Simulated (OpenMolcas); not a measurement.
# Tc³⁺ among point charges: CASSCF and CASPT2 levels and susceptibility, part 2 of 2

Aim: the splitting of the states of Tc³⁺ in the field of 4 point charges, its lowest levels with spin-orbit coupling and its magnetic susceptibility.

OpenMolcas 26.06; ANO-RCC-VDZP, DKH2, active space 4 electrons in 5 orbitals (4d), orbitals: per spin and parity. Surroundings: 4 point charges of -1 e arranged as a square (D4h), 1.87 Å from the ion. The steps go on from the part before.

### 6 State interaction with spin-orbit coupling

Contents of a.inp:

```
&RASSI
NrOfJobIphs=3 5 45 50
1 2 3 4 5
1 2 3 4 5 6 7 8 9 10 11 12 13 14 15 16 17 18 19 20 21 22 23 24 25 26 27
28 29 30 31 32 33 34 35 36 37 38 39 40 41 42 43 44 45
1 2 3 4 5 6 7 8 9 10 11 12 13 14 15 16 17 18 19 20 21 22 23 24 25 26 27
28 29 30 31 32 33 34 35 36 37 38 39 40 41 42 43 44 45 46 47 48 49 50
IphNames
JOB001
JOB002
JOB003
EJob
SpinOrbit
DIPRint=1.0
SOCoupling=1000.0
Subsets=2
Property=9
'ANGMOM' 1 'ANGMOM' 2 'ANGMOM' 3 'MLTPL  1' 1 'MLTPL  1' 2 'MLTPL  1' 3
'AMFI' 1 'AMFI' 2 'AMFI' 3
SOProperty=3
'ANGMOM' 1 'ANGMOM' 2 'ANGMOM' 3
```

What it wrote:

```text
SPIN-FREE ENERGIES:
  (Shifted by EMIN (a.u.) =      -4284.1569364830)

 SF State       Relative EMIN(au)   Rel lowest level(eV)    D:o, cm**(-1)      L_eff

     1             0.0000000000        0.0000000000              0.0000         2.0
     2             0.0323860364        0.8812689449           7107.9134         2.0
     3             0.0727561178        1.9797948224          15968.1221         2.0
     4             0.0727561178        1.9797948224          15968.1221         2.0
     5             0.0834344939        2.2703682386          18311.7548         2.0
     6             0.0861415196        2.3440301619          18905.8783         4.5
     7             0.0861415196        2.3440301619          18905.8783         4.5
     8             0.0863131223        2.3486997097          18943.5407         4.6
     9             0.0873985141        2.3782347245          19181.7567         4.4
    10             0.0958738122        2.6088593339          21041.8696         3.1
    11             0.0958738122        2.6088593339          21041.8696         3.1
    12             0.0961191412        2.6155350764          21095.7131         4.3
    13             0.1027132555        2.7949700692          22542.9539         2.9
    14             0.1053287875        2.8661423207          23116.9968         3.5
    15             0.1121343914        3.0513322362          24610.6542         2.9
    16             0.1121343914        3.0513322362          24610.6542         2.9
    17             0.1184126266        3.2221717191          25988.5676         4.6
    51             0.1190581837        3.2397382238          26130.2510         5.6
    52             0.1206293500        3.2824918351          26475.0821         5.7
    53             0.1206293500        3.2824918351          26475.0821         5.7
    18             0.1208031303        3.2872206395          26513.2225         4.3
    19             0.1208031303        3.2872206395          26513.2225         4.3
    54             0.1226492071        3.3374549467          26918.3895         5.7
    20             0.1228057352        3.3417142946          26952.7435         3.1
    21             0.1256282453        3.4185187057          27572.2128         3.0
    55             0.1312345244        3.5710733335          28802.6489         3.0
    22             0.1340632503        3.6480468845          29423.4824         3.7
    24             0.1354358922        3.6853983732          29724.7425         3.9
    23             0.1354358922        3.6853983732          29724.7425         3.9
    56             0.1389384044        3.7807065872          30493.4551         4.8
    57             0.1403637995        3.8194935633          30806.2932         4.3
    58             0.1418820651        3.8608076752          31139.5139         4.6
    59             0.1418820651        3.8608076752          31139.5139         4.6
    25             0.1443515467        3.9280056931          31681.5025         3.6
    26             0.1443515467        3.9280056931          31681.5025         3.6
    27             0.1447281226        3.9382528441          31764.1514         3.8
    28             0.1468137523        3.9950057210          32221.8942         3.8
    60             0.1473023096        4.0083000423          32329.1201         3.7
    61             0.1503906002        4.0923367087          33006.9215         4.0
    62             0.1503906002        4.0923367087          33006.9215         4.0
Eigenvalues of complex Hamiltonian:
   -----------------------------------
  (Shifted by EMIN (a.u.) =      -4284.1569364830)

 SO State       Relative EMIN(au)   Rel lowest level(eV)    D:o, cm**(-1)     J-value

     1            -0.0015136060        0.0000000000              0.0000         1.5
     2            -0.0015007055        0.0003510405              2.8313         1.5
     3            -0.0008484178        0.0181006916            145.9919         2.1
     4            -0.0008484178        0.0181006916            145.9919         2.1
     5            -0.0006256258        0.0241631711            194.8891         2.3
     6             0.0315052222        0.8984880862           7246.7951         2.3
     7             0.0316880915        0.9034642135           7286.9303         2.1
     8             0.0316880915        0.9034642135           7286.9303         2.1
     9             0.0322190460        0.9179122205           7403.4613         1.5
    10             0.0322326229        0.9182816681           7406.4411         1.5
    11             0.0685795714        1.9073325209          15383.6743         1.9
    12             0.0685879283        1.9075599252          15385.5084         1.7
    13             0.0685879283        1.9075599252          15385.5084         1.7
    14             0.0708762360        1.9698279488          15887.7339         2.7
    15             0.0712370684        1.9796466998          15966.9274         2.6
    16             0.0712370684        1.9796466998          15966.9274         2.6
    17             0.0722880911        2.0082464837          16197.6003         2.4
    18             0.0723213100        2.0091504161          16204.8910         2.4
    19             0.0741855031        2.0598776937          16614.0340         2.3
    20             0.0741855031        2.0598776937          16614.0340         2.3
    21             0.0814702872        2.2581067692          18212.8594         3.2
    22             0.0820437230        2.2737107530          18338.7140         3.2
    23             0.0824780833        2.2855302964          18434.0450         3.9
    24             0.0825234702        2.2867653394          18444.0063         3.7
    25             0.0825234702        2.2867653394          18444.0063         3.7
    26             0.0839020786        2.3242791835          18746.5759         2.9
    27             0.0843388269        2.3361637108          18842.4311         3.5
    28             0.0843388269        2.3361637107          18842.4311         3.5
    29             0.0846877463        2.3456582924          18919.0100         3.5
    30             0.0851276617        2.3576289994          19015.5603         3.2
    31             0.0861830163        2.3863466617          19247.1838         4.1
    32             0.0861830163        2.3863466614          19247.1838         4.1
    33             0.0865451654        2.3962012389          19326.6664         4.8
    34             0.0865453023        2.3962049662          19326.6964         4.2
    35             0.0873375647        2.4177635233          19500.5779         4.3
    36             0.0873375647        2.4177635232          19500.5779         4.3
    37             0.0883954877        2.4465510734          19732.7652         4.5
    38             0.0927295886        2.5644879685          20683.9904         3.1
    39             0.0934036003        2.5828287604          20831.9189         2.8
    40             0.0936281065        2.5889378870          20881.1923         3.3
    41             0.0936281066        2.5889378870          20881.1923         3.3
Weights of the five most important spin-orbit-free states for each spin-orbit state.

 SO State  Total energy (au)           Spin-free states, spin, and weights
 -------------------------------------------------------------------------------------------------------
    1        -0.001514       1 2.0  0.9708    2 2.0  0.0210   16 1.0  0.0020   15 1.0  0.0020   11 1.0  0.0015
    2        -0.001501       1 2.0  0.9712    2 2.0  0.0210   16 1.0  0.0019   15 1.0  0.0019   11 1.0  0.0014
    3        -0.000848       1 2.0  0.9881    2 2.0  0.0055   16 1.0  0.0015   20 1.0  0.0013   11 1.0  0.0009
    4        -0.000848       1 2.0  0.9881    2 2.0  0.0055   15 1.0  0.0015   20 1.0  0.0013   10 1.0  0.0009
    5        -0.000626       1 2.0  0.9942   20 1.0  0.0017    3 2.0  0.0007    4 2.0  0.0007   16 1.0  0.0006
    6         0.031505       2 2.0  0.9874   13 1.0  0.0050    3 2.0  0.0019    4 2.0  0.0019   24 1.0  0.0005
    7         0.031688       2 2.0  0.9825    1 2.0  0.0057   13 1.0  0.0038    4 2.0  0.0016    3 2.0  0.0016
    8         0.031688       2 2.0  0.9825    1 2.0  0.0057   13 1.0  0.0038    3 2.0  0.0016    4 2.0  0.0016
    9         0.032219       2 2.0  0.9682    1 2.0  0.0218   24 1.0  0.0013   23 1.0  0.0013   26 1.0  0.0008
   10         0.032233       2 2.0  0.9690    1 2.0  0.0216   24 1.0  0.0013   23 1.0  0.0013   26 1.0  0.0008
   11         0.068580       3 2.0  0.4295    4 2.0  0.4295    5 2.0  0.1017   21 1.0  0.0090    9 1.0  0.0075
   12         0.068588       4 2.0  0.4593    3 2.0  0.4440    5 2.0  0.0654    9 1.0  0.0104   21 1.0  0.0081
```

These steps: 23 s of run time, 1 thread, shared host.

Spin-free states, with their symmetry labels:

```
state  degeneracy  E (cm-1)  free-ion L (%)
  5B1           1         0         D (100)
  5B2           1      7108         D (100)
   5E           2     15968         D (100)
  5A1           1     18312         D (100)
   3E           2     18906          H (64)
  3B1           1     18944          H (67)
  3A2           1     19182          H (64)
   3E           2     21042          F (31)
  3A1           1     21096          G (49)
  3B1           1     22543          F (51)
  3A2           1     23117          P (34)
   3E           2     24611          F (48)
  3B2           1     25989          H (64)
  1A1           1     26130          I (85)
   1E           2     26475          I (85)
   3E           2     26513          H (56)
  1B1           1     26918          I (86)
  3B2           1     26953          F (67)
  3A2           1     27572          P (58)
  1A1           1     28803          G (36)
  3A1           1     29423          G (60)
   3E           2     29725          H (49)
  1B2           1     30493          I (50)
  1A2           1     30806          G (70)
```

With spin-orbit coupling:

```
E (cm-1)  Degeneracy  Label  2S+1               g
     0.0           1     A1     5                
     2.8           1     A2     5                
   146.0           2      E     5  0.00 0.00 3.40
   194.9           1     B1     5                
    7247           1     B2     5                
    7287           2      E     5  0.00 0.00 4.59
    7403           1     A1     5                
    7406           1     A2     5                
   15384           1     A1     5                
   15386           2      E     5  0.00 0.00 5.32
   15888           1     A2     5                
   15967           2      E     5  0.00 0.00 2.65
   16198           1     B2     5                
   16205           1     B1     5                
   16614           2      E     5  0.00 0.00 9.93
   18213           1     B2     3                
   18339           1     B1     5                
   18434           1     A1     5                
   18444           2      E     5  0.00 0.00 3.20
   18747           1     B2     3                
   18842           2      E     3  0.00 0.00 2.07
   18919           1     B1     3                
   19016           1     A1     3                
   19247           2      E     3  0.00 0.00 0.36
```

The table of states holds 24 of 76 computed; the rest, higher up, is left out. Principal g values are given for doublets only; a zero marks a field direction without first-order Zeeman splitting.

Powder χT (cm³ K/mol): 1.12 at 2 K, 1.43 at 5 K, 1.54 at 10 K, 1.64 at 20 K, 1.92 at 50 K, 2.24 at 100 K, 2.40 at 150 K, 2.49 at 200 K, 2.54 at 250 K, 2.58 at 300 K.

### 7 CASPT2: IPEA 0.25, imaginary shift 0.1 (closed shells correlated: 4s 4p)

Contents of a.inp:

```
>>> COPY JOB001 $Project.JobIph
&CASPT2
Multistate=5 1 2 3 4 5
NoMult
Frozen=8 6
IPEA=0.25
Imaginary=0.1
MaxIter=60
WThr=0.0 0.3 0.05
PrWF=0.5
NoMix
>>> COPY JOB002 $Project.JobIph
&CASPT2
Multistate=45 1 2 3 4 5 6 7 8 9 10 11 12 13 14 15 16 17 18 19 20 21 22
23 24 25 26 27 28 29 30 31 32 33 34 35 36 37 38 39 40 41 42 43 44 45
NoMult
Frozen=8 6
IPEA=0.25
Imaginary=0.1
MaxIter=60
WThr=0.0 0.3 0.05
PrWF=0.5
NoMix
>>> COPY JOB003 $Project.JobIph
&CASPT2
Multistate=50 1 2 3 4 5 6 7 8 9 10 11 12 13 14 15 16 17 18 19 20 21 22
23 24 25 26 27 28 29 30 31 32 33 34 35 36 37 38 39 40 41 42 43 44 45 46
47 48 49 50
NoMult
Frozen=8 6
IPEA=0.25
Imaginary=0.1
MaxIter=60
WThr=0.0 0.3 0.05
PrWF=0.5
NoMix
```

What it wrote, shortened:

```text
[...]
      Active orbitals                            5   0
[...]
      E2 (Variational):          -0.2150921640
      Total energy:           -4284.3720286470
[...]
::    CASPT2 Root  1     Total energy:  -4284.37202865
::    CASPT2 Root  2     Total energy:  -4284.33858429
[...]
::    CASPT2 Root 27     Total energy:  -4284.18127115
::    CASPT2 Root 28     Total energy:  -4284.17114655
::    CASPT2 Root 29     Total energy:  -4284.17025937
::    CASPT2 Root 30     Total energy:  -4284.17025939
```

This run took 6.9 s in all on 1 thread, shared host.

SS-CASPT2: lowest energy less the reference's lowest, -0.2151 hartree; reference weights 0.939 to 0.954.

States without spin-orbit coupling:

```
state  degeneracy  E (cm-1)  free-ion L (%)
  5B1           1         0         D (100)
  5B2           1      7340         D (100)
   5E           2     16107         D (100)
   3E           2     17262          H (64)
  3B1           1     17479          H (67)
  3A2           1     17611          H (64)
   3E           2     18299          F (31)
  5A1           1     18677         D (100)
  3A1           1     19223          G (49)
  3B1           1     20154          F (51)
  3A2           1     20481          P (34)
   3E           2     22405          F (48)
  3B2           1     24365          F (67)
   1E           2     24497          I (85)
  1A1           1     24560          I (85)
  3B2           1     24804          H (64)
  1B1           1     24882          I (86)
   3E           2     25031          H (56)
  1A1           1     25190          G (36)
  3A2           1     25480          P (58)
  3A1           1     27177          G (60)
  1B2           1     27307          I (50)
  1A2           1     27827          G (70)
   3E           2     27906          H (49)
```

With spin-orbit coupling:

| E (cm-1) | Degeneracy | Label | 2S+1 | g |
| --- | --- | --- | --- | --- |
| 0 | 1 | A1 | 5 |  |
| 4 | 1 | A2 | 5 |  |
| 150 | 2 | E | 5 | 0.00 0.00 3.41 |
| 200 | 1 | B1 | 5 |  |
| 7470 | 1 | B2 | 5 |  |
| 7510 | 2 | E | 5 | 0.00 0.00 4.57 |
| 7620 | 1 | A1 | 5 |  |
| 7630 | 1 | A2 | 5 |  |
| 15440 | 1 | A1 | 5 |  |
| 15450 | 2 | E | 5 | 0.00 0.00 5.15 |
| 15980 | 1 | A2 | 5 |  |
| 16050 | 2 | E | 5 | 0.00 0.00 2.57 |
| 16250 | 1 | B2 | 5 |  |
| 16280 | 1 | B1 | 5 |  |
| 16680 | 2 | E | 5 | 0.00 0.00 9.48 |
| 16780 | 1 | B2 | 3 |  |
| 16970 | 1 | B1 | 3 |  |
| 17170 | 1 | A1 | 3 |  |
| 17300 | 2 | E | 3 | 0.00 0.00 2.23 |
| 17580 | 2 | E | 3 | 0.00 0.00 0.43 |
| 17700 | 1 | A2 | 3 |  |
| 17740 | 2 | E | 3 | 0.00 0.00 0.62 |
| 17760 | 1 | B2 | 3 |  |
| 17780 | 1 | A1 | 3 |  |

Powder χT (cm³ K/mol): 0.96 at 2 K, 1.39 at 5 K, 1.53 at 10 K, 1.65 at 20 K, 1.92 at 50 K, 2.24 at 100 K, 2.41 at 150 K, 2.49 at 200 K, 2.55 at 250 K, 2.58 at 300 K.

### 8 The methods side by side

A. CASSCF
B. SS-CASPT2, IPEA 0.25, imaginary shift 0.1 (closed shells correlated: 4s 4p)

```
method  ground state  first state of that spin (cm-1)  first gap with spin-orbit (cm-1)  χT at 300 K
     A           5B1                         5B2 7108                               2.8         2.58
     B           5B1                         5B2 7340                               3.8         2.58
```

### 9 Results

What follows sums up all 2 parts.

```
                                            quantity                                                                        value
                                              method  SS-CASPT2, IPEA 0.25, imaginary shift 0.1 (closed shells correlated: 4s 4p)
                              spin-free ground state                                              5B1, 1-fold in its orbital part
first state of the same spin within the active space                                                             5B2 at 7340 cm⁻¹
                                        lowest level                                                                    1-fold A1
                                          next level                                                                     3.8 cm⁻¹
                                         χT at 300 K                                                               2.58 cm³ K/mol
                           effective moment at 300 K                                                                      4.54 μB
```

Cost by method:

```
                                              method  time of its own steps  time with the reference
                                           A. CASSCF                   23 s                     23 s
B. SS-CASPT2, IPEA 0.25, imaginary shift 0.1, +4s 4p                  6.9 s                     30 s
```

Times are of one thread on a shared host.

What this shows: The spin-free ground state (5B1) comes to 100 % from free-ion D terms and keeps the highest spin of the shell. χT at 300 K is 2.58, against 3.01 cm³ K/mol for the spin alone, so spin-orbit coupling lowers it. An active space of the d shell alone favours high spin; real ions in strong fields can be low spin. The field of point charges can differ much from that of real complexes. With metal d orbitals alone active, the gaps between spin states are rough; where two lie within a few thousand cm-1, their order is open. This is an electrostatic model: the charges have no orbitals.
